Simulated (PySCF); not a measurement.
# O4Si4: levels of theory, part 3 of 4

The task, for O4Si4: compare levels of theory; the runs are relaxation and vibrations and intensities.

PySCF 2.14.0; relaxation, pbe, def2-tzvp, and further levels as typed in the inputs.

## Step 4: Relaxation: relaxation, b3lyp, def2-tzvp

The input, run.py:

```python
from pyscf import gto, dft
from pyscf.geomopt.geometric_solver import optimize
mol = gto.M(atom="mol.xyz", basis="def2-tzvp", charge=1, spin=1, verbose=4)
mf = dft.UKS(mol, xc="b3lyp").density_fit().run(conv_tol=1e-9)
for i in range(6):  # look for a lower solution of the same spin
    mo, _, ok, _ = mf.stability(return_status=True)
    if ok: break
    mf.kernel(mf.make_rdm1(mo, mf.mo_occ))
print(f"converged SCF energy = {mf.e_tot:.10f}, stable: {ok}")
mf = mf.newton()  # steadier than the usual iterations for open shells
m = optimize(mf, maxsteps=60)
print("optimised structure (A):")
for k in range(m.natm): print(m.atom_symbol(k), *(f"{x:.8f}" for x in m.atom_coords(unit="A")[k]))
```

Command:

```
$ python run.py
```

The program printed:

```text
007847  0.024159  0.013563
  Si   1.867032   0.332959   2.112573    0.078757  0.008296 -0.093974
   O   2.413086  -1.221603   1.852058   -0.019514 -0.053254 -0.002822
New geometry
   1 Si     1.036529025821  -1.987105235549   1.249321779833 AA    1.958755978964  -3.755084675876   2.360876005338 Bohr
   2 O      0.432242199835  -2.627709014916  -0.095198075252 AA    0.816819377167  -4.965650373241  -0.179898289812 Bohr
   3 Si    -0.415036773584  -2.226985481567  -1.526782187391 AA   -0.784305833697  -4.208392643544  -2.885200186034 Bohr
   4 O     -0.765575774571  -0.618051152222  -1.119099440571 AA   -1.446728541540  -1.167947408671  -2.114791448833 Bohr
   5 Si    -0.633132749651   0.608704569697  -0.052836756634 AA   -1.196447497333   1.150284927499  -0.099846999348 Bohr
   6 O      0.349490200231  -0.307148055105   1.200914140918 AA    0.660440761655  -0.580425703841   2.269398825453 Bohr
   7 Si     1.867032223054   0.332958510007   2.112573142235 AA    3.528179567310   0.629200394757   3.992184656935 Bohr
   8 O      2.413085547350  -1.221603103257   1.852057877115 AA    4.560070799638  -2.308495298075   3.499882154591 Bohr

******** <class 'pyscf.scf.hf.SecondOrderDFUKS_Scanner'> ********
method = SecondOrderDFUKS_Scanner
initial guess = minao
damping factor = 0
level_shift factor = 0
DIIS = <class 'pyscf.scf.diis.CDIIS'>
diis_start_cycle = 1
diis_space = 8
diis_damp = 0
SCF conv_tol = 1e-09
SCF conv_tol_grad = None
SCF max_cycles = 50
direct_scf = False
number electrons alpha = 44  beta = 43
XC library pyscf.dft.libxc version 7.0.0
    S. Lehtola, C. Steigemann, M. J.T. Oliveira, and M. A.L. Marques.,  SoftwareX 7, 1–5 (2018)
XC functionals = b3lyp
    P. J. Stephens, F. J. Devlin, C. F. Chabalowski, and M. J. Frisch.,  J. Phys. Chem. 98, 11623 (1994)
radial grids:
    Treutler-Ahlrichs [JCP 102, 346 (1995); DOI:10.1063/1.469408] (M4) radial grids

becke partition: Becke, JCP 88, 2547 (1988); DOI:10.1063/1.454033
pruning grids: <function nwchem_prune at 0x73534bb8db20>
grids dens level: 3
symmetrized grids: False
atomic radii adjust function: <function treutler_atomic_radii_adjust at 0x73534bb8e840>
small_rho_cutoff = 0
******** <class 'pyscf.df.df_jk.DFUKS'> Newton solver flags ********
SCF tol = 1e-09
conv_tol_grad = None
max. SCF cycles = 50
direct_scf = False
max_cycle_inner = 12
max_stepsize = 0.05
ah_start_tol = 1e+09
ah_level_shift = 0
ah_conv_tol = 1e-12
ah_lindep = 1e-14
ah_start_cycle = 1
ah_max_cycle = 40
ah_grad_trust_region = 2.5
kf_interval = 4
kf_trust_region = 5
canonicalization = True
Set conv_tol_grad to 3.16228e-05
tot grids = 133048
******** <class 'pyscf.df.df.DF'> ********
auxbasis = def2-tzvp-jkfit
[... the frontier-level lines of each cycle are left out ...]
Initial guess E= -1459.0758001367  |g|= 0.0353081
macro= 0  E= -1459.07655303011  delta_E= -0.000752893  |g|= 2.13751e-05  4 KF 15 JK
macro= 1  E= -1459.07655303011  delta_E= 1.81899e-12  |g|= 8.79143e-06  1 KF 2 JK
Canonicalize SCF orbitals
macro X = 2  E=-1459.07655303011  |g|= 8.79143e-06  total 6 KF 20 JK
converged SCF energy = -1459.07655303011  <S^2> = 0.75247526  2S+1 = 2.0024737

******** <class 'pyscf.grad.rhf.Gradients_Scanner'> for <class 'pyscf.scf.hf.SecondOrderDFUKS_Scanner'> ********
unit = Eh/Bohr
grid_response = False
--------------- SecondOrderDFUKS_Scanner gradients ---------------
         x                y                z
0 Si     0.0177178719    -0.0055725046    -0.0183162142
1 O    -0.0136431634     0.0010703793     0.0113205023
2 Si     0.0004983139    -0.0028205947    -0.0032309284
3 O     0.0010327636     0.0007936635     0.0012712908
4 Si     0.0008597904     0.0051820323    -0.0018146526
5 O    -0.0091134810    -0.0050342892    -0.0025368337
6 Si     0.0021729558     0.0058228289     0.0044596391
7 O     0.0005581416     0.0005207030     0.0087254580
----------------------------------------------
cycle 5: E = -1459.07655303  dE = -0.00642404  norm(grad) = 0.0360389

Geometry optimization cycle 6
Cartesian coordinates (Angstrom)
 Atom        New coordinates             dX        dY        dZ
  Si   0.745197  -2.000386   1.495989   -0.291332 -0.013280  0.246667
   O   0.539072  -2.517405   0.006123    0.106830  0.110304  0.101321
  Si  -0.019743  -2.068320  -1.546303    0.395294  0.158666 -0.019520
   O  -0.752375  -0.622678  -1.054434    0.013201 -0.004627  0.064665
  Si  -0.887228   0.547451   0.082500   -0.254096 -0.061254  0.135337
   O   0.293990  -0.261100   1.241419   -0.055500  0.046048  0.040505
  Si   2.067883   0.252062   1.675332    0.200851 -0.080896 -0.437241
   O   2.277613  -1.378826   1.752471   -0.135473 -0.157223 -0.099587
New geometry
   1 Si     0.745196577158  -2.000385558764   1.495989003281 AA    1.408217439791  -3.780180849599   2.827009501562 Bohr
   2 O      0.539072006468  -2.517405117733   0.006123402664 AA    1.018698453644  -4.757206217093   0.011571553984 Bohr
   3 Si    -0.019743011879  -2.068319894060  -1.546302587886 AA   -0.037308885326  -3.908558137762  -2.922088396810 Bohr
   4 O     -0.752374848982  -0.622677895414  -1.054433968119 AA   -1.421782407587  -1.176690686152  -1.992591416183 Bohr
   5 Si    -0.887228330883   0.547450566278   0.082500394829 AA   -1.676618555324   1.034531637004   0.155903151396 Bohr
   6 O      0.293989874372  -0.261099829320   1.241418812738 AA    0.555560345959  -0.493407168586   2.345941561958 Bohr
   7 Si     2.067883002844   0.252062325889   1.675332146728 AA    3.907732533018   0.476328762252   3.165918924996 Bohr
   8 O      2.277613010244  -1.378826110564   1.752471337080 AA    4.304064807107  -2.605603722365   3.311690868231 Bohr

******** <class 'pyscf.scf.hf.SecondOrderDFUKS_Scanner'> ********
method = SecondOrderDFUKS_Scanner
initial guess = minao
damping factor = 0
level_shift factor = 0
DIIS = <class 'pyscf.scf.diis.CDIIS'>
diis_start_cycle = 1
diis_space = 8
diis_damp = 0
SCF conv_tol = 1e-09
SCF conv_tol_grad = None
SCF max_cycles = 50
direct_scf = False
number electrons alpha = 44  beta = 43
XC library pyscf.dft.libxc version 7.0.0
    S. Lehtola, C. Steigemann, M. J.T. Oliveira, and M. A.L. Marques.,  SoftwareX 7, 1–5 (2018)
XC functionals = b3lyp
    P. J. Stephens, F. J. Devlin, C. F. Chabalowski, and M. J. Frisch.,  J. Phys. Chem. 98, 11623 (1994)
radial grids:
    Treutler-Ahlrichs [JCP 102, 346 (1995); DOI:10.1063/1.469408] (M4) radial grids

becke partition: Becke, JCP 88, 2547 (1988); DOI:10.1063/1.454033
pruning grids: <function nwchem_prune at 0x73534bb8db20>
grids dens level: 3
symmetrized grids: False
atomic radii adjust function: <function treutler_atomic_radii_adjust at 0x73534bb8e840>
small_rho_cutoff = 0
******** <class 'pyscf.df.df_jk.DFUKS'> Newton solver flags ********
SCF tol = 1e-09
conv_tol_grad = None
max. SCF cycles = 50
direct_scf = False
max_cycle_inner = 12
max_stepsize = 0.05
ah_start_tol = 1e+09
ah_level_shift = 0
ah_conv_tol = 1e-12
ah_lindep = 1e-14
ah_start_cycle = 1
ah_max_cycle = 40
ah_grad_trust_region = 2.5
kf_interval = 4
kf_trust_region = 5
canonicalization = True
Set conv_tol_grad to 3.16228e-05
tot grids = 133048
******** <class 'pyscf.df.df.DF'> ********
auxbasis = def2-tzvp-jkfit
Initial guess E= -1458.99361143985  |g|= 0.429337
macro= 0  E= -1459.08157335599  delta_E= -0.0879619  |g|= 0.00372819  5 KF 17 JK
macro= 1  E= -1459.08158338473  delta_E= -1.00287e-05  |g|= 0.000180714  2 KF 11 JK
macro= 2  E= -1459.08158338473  delta_E= -4.54747e-13  |g|= 9.51638e-06  1 KF 2 JK
Canonicalize SCF orbitals
macro X = 3  E=-1459.08158338473  |g|= 9.51638e-06  total 9 KF 34 JK
converged SCF energy = -1459.08158338473  <S^2> = 0.75265589  2S+1 = 2.0026541

******** <class 'pyscf.grad.rhf.Gradients_Scanner'> for <class 'pyscf.scf.hf.SecondOrderDFUKS_Scanner'> ********
unit = Eh/Bohr
grid_response = False
--------------- SecondOrderDFUKS_Scanner gradients ---------------
         x                y                z
0 Si    -0.0054674473    -0.0242561551     0.0078682102
1 O     0.0025971850     0.0204411553     0.0174182628
2 Si     0.0017356281    -0.0010721633    -0.0093495069
[... 821 lines left out ...]
unit = Eh/Bohr
grid_response = False
--------------- SecondOrderDFUKS_Scanner gradients ---------------
         x                y                z
0 Si    -0.0003092686     0.0001362885     0.0001404872
1 O     0.0003456659    -0.0001542273     0.0001099826
2 Si    -0.0001991834     0.0001769505    -0.0000998728
3 O    -0.0000287362    -0.0001115878    -0.0002498088
4 Si    -0.0001268637     0.0002504875    -0.0001020765
5 O     0.0002748027    -0.0006781141     0.0002217060
6 Si     0.0000992177     0.0005088221     0.0000437715
7 O    -0.0000490776    -0.0002150269    -0.0000897598
----------------------------------------------
cycle 15: E = -1459.08934003  dE = -1.18271e-05  norm(grad) = 0.00120295

Geometry optimization cycle 16
Cartesian coordinates (Angstrom)
 Atom        New coordinates             dX        dY        dZ
  Si   0.771966  -1.888019   1.343235    0.000137  0.002450 -0.000789
   O   0.656359  -2.531861  -0.134577   -0.001497  0.001621 -0.000238
  Si  -0.259465  -2.170369  -1.522382   -0.001600  0.002452  0.000497
   O  -0.890532  -0.676782  -1.003361   -0.003706  0.000259  0.003804
  Si  -0.773192   0.620784  -0.024033    0.000101  0.001637  0.001477
   O   0.412075  -0.148382   1.165943    0.002010  0.003517 -0.001533
  Si   2.075037   0.256219   1.918271    0.002443  0.000874 -0.001594
   O   2.257678  -1.393034   1.917281    0.000247  0.001079 -0.000060
New geometry
   1 Si     0.771965893458  -1.888018698865   1.343235197058 AA    1.458804116142  -3.567838258913   2.538346643315 Bohr
   2 O      0.656359016070  -2.531860929662  -0.134577180313 AA    1.240338779762  -4.784523742547  -0.254314013409 Bohr
   3 Si    -0.259464585837  -2.170368541422  -1.522381532108 AA   -0.490317006256  -4.101402132659  -2.876884152780 Bohr
   4 O     -0.890532411058  -0.676781613528  -1.003360901790 AA   -1.682862361948  -1.278931895709  -1.896077308479 Bohr
   5 Si    -0.773191845456   0.620784070080  -0.024033304440 AA   -1.461120829658   1.173111874944  -0.045416363260 Bohr
   6 O      0.412074793345  -0.148382424843   1.165943246564 AA    0.778708502258  -0.280402144652   2.203313412792 Bohr
   7 Si     2.075037344197   0.256219099278   1.918271158842 AA    3.921252278777   0.484183925519   3.625007122863 Bohr
   8 O      2.257677571460  -1.393034254852   1.917281437001 AA    4.266392287634  -2.632453223808   3.623136819645 Bohr

******** <class 'pyscf.scf.hf.SecondOrderDFUKS_Scanner'> ********
method = SecondOrderDFUKS_Scanner
initial guess = minao
damping factor = 0
level_shift factor = 0
DIIS = <class 'pyscf.scf.diis.CDIIS'>
diis_start_cycle = 1
diis_space = 8
diis_damp = 0
SCF conv_tol = 1e-09
SCF conv_tol_grad = None
SCF max_cycles = 50
direct_scf = False
number electrons alpha = 44  beta = 43
XC library pyscf.dft.libxc version 7.0.0
    S. Lehtola, C. Steigemann, M. J.T. Oliveira, and M. A.L. Marques.,  SoftwareX 7, 1–5 (2018)
XC functionals = b3lyp
    P. J. Stephens, F. J. Devlin, C. F. Chabalowski, and M. J. Frisch.,  J. Phys. Chem. 98, 11623 (1994)
radial grids:
    Treutler-Ahlrichs [JCP 102, 346 (1995); DOI:10.1063/1.469408] (M4) radial grids

becke partition: Becke, JCP 88, 2547 (1988); DOI:10.1063/1.454033
pruning grids: <function nwchem_prune at 0x73534bb8db20>
grids dens level: 3
symmetrized grids: False
atomic radii adjust function: <function treutler_atomic_radii_adjust at 0x73534bb8e840>
small_rho_cutoff = 0
******** <class 'pyscf.df.df_jk.DFUKS'> Newton solver flags ********
SCF tol = 1e-09
conv_tol_grad = None
max. SCF cycles = 50
direct_scf = False
max_cycle_inner = 12
max_stepsize = 0.05
ah_start_tol = 1e+09
ah_level_shift = 0
ah_conv_tol = 1e-12
ah_lindep = 1e-14
ah_start_cycle = 1
ah_max_cycle = 40
ah_grad_trust_region = 2.5
kf_interval = 4
kf_trust_region = 5
canonicalization = True
Set conv_tol_grad to 3.16228e-05
tot grids = 133048
******** <class 'pyscf.df.df.DF'> ********
auxbasis = def2-tzvp-jkfit
Initial guess E= -1459.08934139011  |g|= 0.000940249
macro= 0  E= -1459.08934194496  delta_E= -5.54849e-07  |g|= 9.07971e-05  2 KF 8 JK
macro= 1  E= -1459.08934194496  delta_E= -3.63798e-12  |g|= 6.15975e-06  1 KF 2 JK
Canonicalize SCF orbitals
macro X = 2  E=-1459.08934194496  |g|= 6.15975e-06  total 4 KF 13 JK
converged SCF energy = -1459.08934194496  <S^2> = 0.7525214  2S+1 = 2.0025198

******** <class 'pyscf.grad.rhf.Gradients_Scanner'> for <class 'pyscf.scf.hf.SecondOrderDFUKS_Scanner'> ********
unit = Eh/Bohr
grid_response = False
--------------- SecondOrderDFUKS_Scanner gradients ---------------
         x                y                z
0 Si    -0.0001461564     0.0001533333     0.0000365318
1 O     0.0001224210    -0.0001248990    -0.0000257574
2 Si    -0.0000562185     0.0001653894     0.0000016105
3 O    -0.0000418518    -0.0001071593    -0.0001273348
4 Si     0.0000358772     0.0000235178    -0.0000257757
5 O     0.0000960048    -0.0003276728     0.0001006075
6 Si     0.0000288052     0.0001419412    -0.0000161376
7 O    -0.0000332396    -0.0000142401     0.0000269729
----------------------------------------------
cycle 16: E = -1459.08934194  dE = -1.91106e-06  norm(grad) = 0.000538432

Geometry optimization cycle 17
Cartesian coordinates (Angstrom)
 Atom        New coordinates             dX        dY        dZ
  Si   0.772605  -1.885745   1.343013    0.000639  0.002273 -0.000222
   O   0.654428  -2.529919  -0.134274   -0.001931  0.001942  0.000303
  Si  -0.261928  -2.168322  -1.521259   -0.002464  0.002047  0.001123
   O  -0.892446  -0.675021  -1.000333   -0.001914  0.001761  0.003028
  Si  -0.773700   0.622950  -0.021863   -0.000508  0.002166  0.002171
   O   0.413489  -0.145157   1.165940    0.001415  0.003225 -0.000003
  Si   2.077229   0.257301   1.917385    0.002191  0.001082 -0.000886
   O   2.258950  -1.391825   1.915965    0.001273  0.001210 -0.001317
New geometry
   1 Si     0.772604707068  -1.885745431415   1.343012849897 AA    1.460011298909  -3.563542406024   2.537926468077 Bohr
   2 O      0.654427668315  -2.529918703031  -0.134273755699 AA    1.236689061454  -4.780853466144  -0.253740623988 Bohr
   3 Si    -0.261928489879  -2.168321559019  -1.521258839477 AA   -0.494973110093  -4.097533896536  -2.874762571186 Bohr
   4 O     -0.892446383930  -0.675020914615  -1.000332736664 AA   -1.686479246487  -1.275604656976  -1.890354905732 Bohr
   5 Si    -0.773699935343   0.622950131500  -0.021862504274 AA   -1.462080980392   1.177205137796  -0.041314145474 Bohr
   6 O      0.413489363702  -0.145157445561   1.165939779508 AA    0.781381652817  -0.274307817052   2.203306861006 Bohr
   7 Si     2.077228791477   0.257301118393   1.917384999782 AA    3.925393513954   0.486228645307   3.623332524938 Bohr
   8 O      2.258950154983  -1.391824630196   1.915964679043 AA    4.268797121961  -2.630167364494   3.620648507731 Bohr

******** <class 'pyscf.scf.hf.SecondOrderDFUKS_Scanner'> ********
method = SecondOrderDFUKS_Scanner
initial guess = minao
damping factor = 0
level_shift factor = 0
DIIS = <class 'pyscf.scf.diis.CDIIS'>
diis_start_cycle = 1
diis_space = 8
diis_damp = 0
SCF conv_tol = 1e-09
SCF conv_tol_grad = None
SCF max_cycles = 50
direct_scf = False
number electrons alpha = 44  beta = 43
XC library pyscf.dft.libxc version 7.0.0
    S. Lehtola, C. Steigemann, M. J.T. Oliveira, and M. A.L. Marques.,  SoftwareX 7, 1–5 (2018)
XC functionals = b3lyp
    P. J. Stephens, F. J. Devlin, C. F. Chabalowski, and M. J. Frisch.,  J. Phys. Chem. 98, 11623 (1994)
radial grids:
    Treutler-Ahlrichs [JCP 102, 346 (1995); DOI:10.1063/1.469408] (M4) radial grids

becke partition: Becke, JCP 88, 2547 (1988); DOI:10.1063/1.454033
pruning grids: <function nwchem_prune at 0x73534bb8db20>
grids dens level: 3
symmetrized grids: False
atomic radii adjust function: <function treutler_atomic_radii_adjust at 0x73534bb8e840>
small_rho_cutoff = 0
******** <class 'pyscf.df.df_jk.DFUKS'> Newton solver flags ********
SCF tol = 1e-09
conv_tol_grad = None
max. SCF cycles = 50
direct_scf = False
max_cycle_inner = 12
max_stepsize = 0.05
ah_start_tol = 1e+09
ah_level_shift = 0
ah_conv_tol = 1e-12
ah_lindep = 1e-14
ah_start_cycle = 1
ah_max_cycle = 40
ah_grad_trust_region = 2.5
kf_interval = 4
kf_trust_region = 5
canonicalization = True
Set conv_tol_grad to 3.16228e-05
tot grids = 133048
******** <class 'pyscf.df.df.DF'> ********
auxbasis = def2-tzvp-jkfit
Initial guess E= -1459.08934202648  |g|= 0.000617502
macro= 0  E= -1459.08934224868  delta_E= -2.22203e-07  |g|= 4.92158e-05  2 KF 7 JK
macro= 1  E= -1459.08934224868  delta_E= 4.54747e-13  |g|= 6.79545e-06  1 KF 2 JK
Canonicalize SCF orbitals
macro X = 2  E=-1459.08934224868  |g|= 6.79545e-06  total 4 KF 12 JK
converged SCF energy = -1459.08934224868  <S^2> = 0.75252033  2S+1 = 2.0025187

******** <class 'pyscf.grad.rhf.Gradients_Scanner'> for <class 'pyscf.scf.hf.SecondOrderDFUKS_Scanner'> ********
unit = Eh/Bohr
grid_response = False
--------------- SecondOrderDFUKS_Scanner gradients ---------------
         x                y                z
0 Si     0.0000093247     0.0000834930    -0.0000452984
1 O    -0.0000473500    -0.0000339574    -0.0000703821
2 Si     0.0000590459     0.0000429493     0.0000336432
3 O    -0.0000169607    -0.0000484814     0.0000009517
4 Si     0.0000833889    -0.0000773888     0.0000017018
5 O    -0.0000697693    -0.0000299560    -0.0000062917
6 Si    -0.0000028756    -0.0001072425    -0.0000239036
7 O    -0.0000082820     0.0000797897     0.0000792640
----------------------------------------------
cycle 17: E = -1459.08934225  dE = -3.03723e-07  norm(grad) = 0.000264782
optimised structure (A):
Si 0.77260471 -1.88574543 1.34301285
O 0.65442767 -2.52991870 -0.13427376
Si -0.26192849 -2.16832156 -1.52125884
O -0.89244638 -0.67502091 -1.00033274
Si -0.77369994 0.62295013 -0.02186250
O 0.41348936 -0.14515745 1.16593978
Si 2.07722879 0.25730112 1.91738500
O 2.25895015 -1.39182463 1.91596468
```

Wall time 28 min (2 threads of Intel Xeon Platinum 8375C at 2.90GHz (Ice Lake), shared host).

(Part 3 of 4 ends here.)
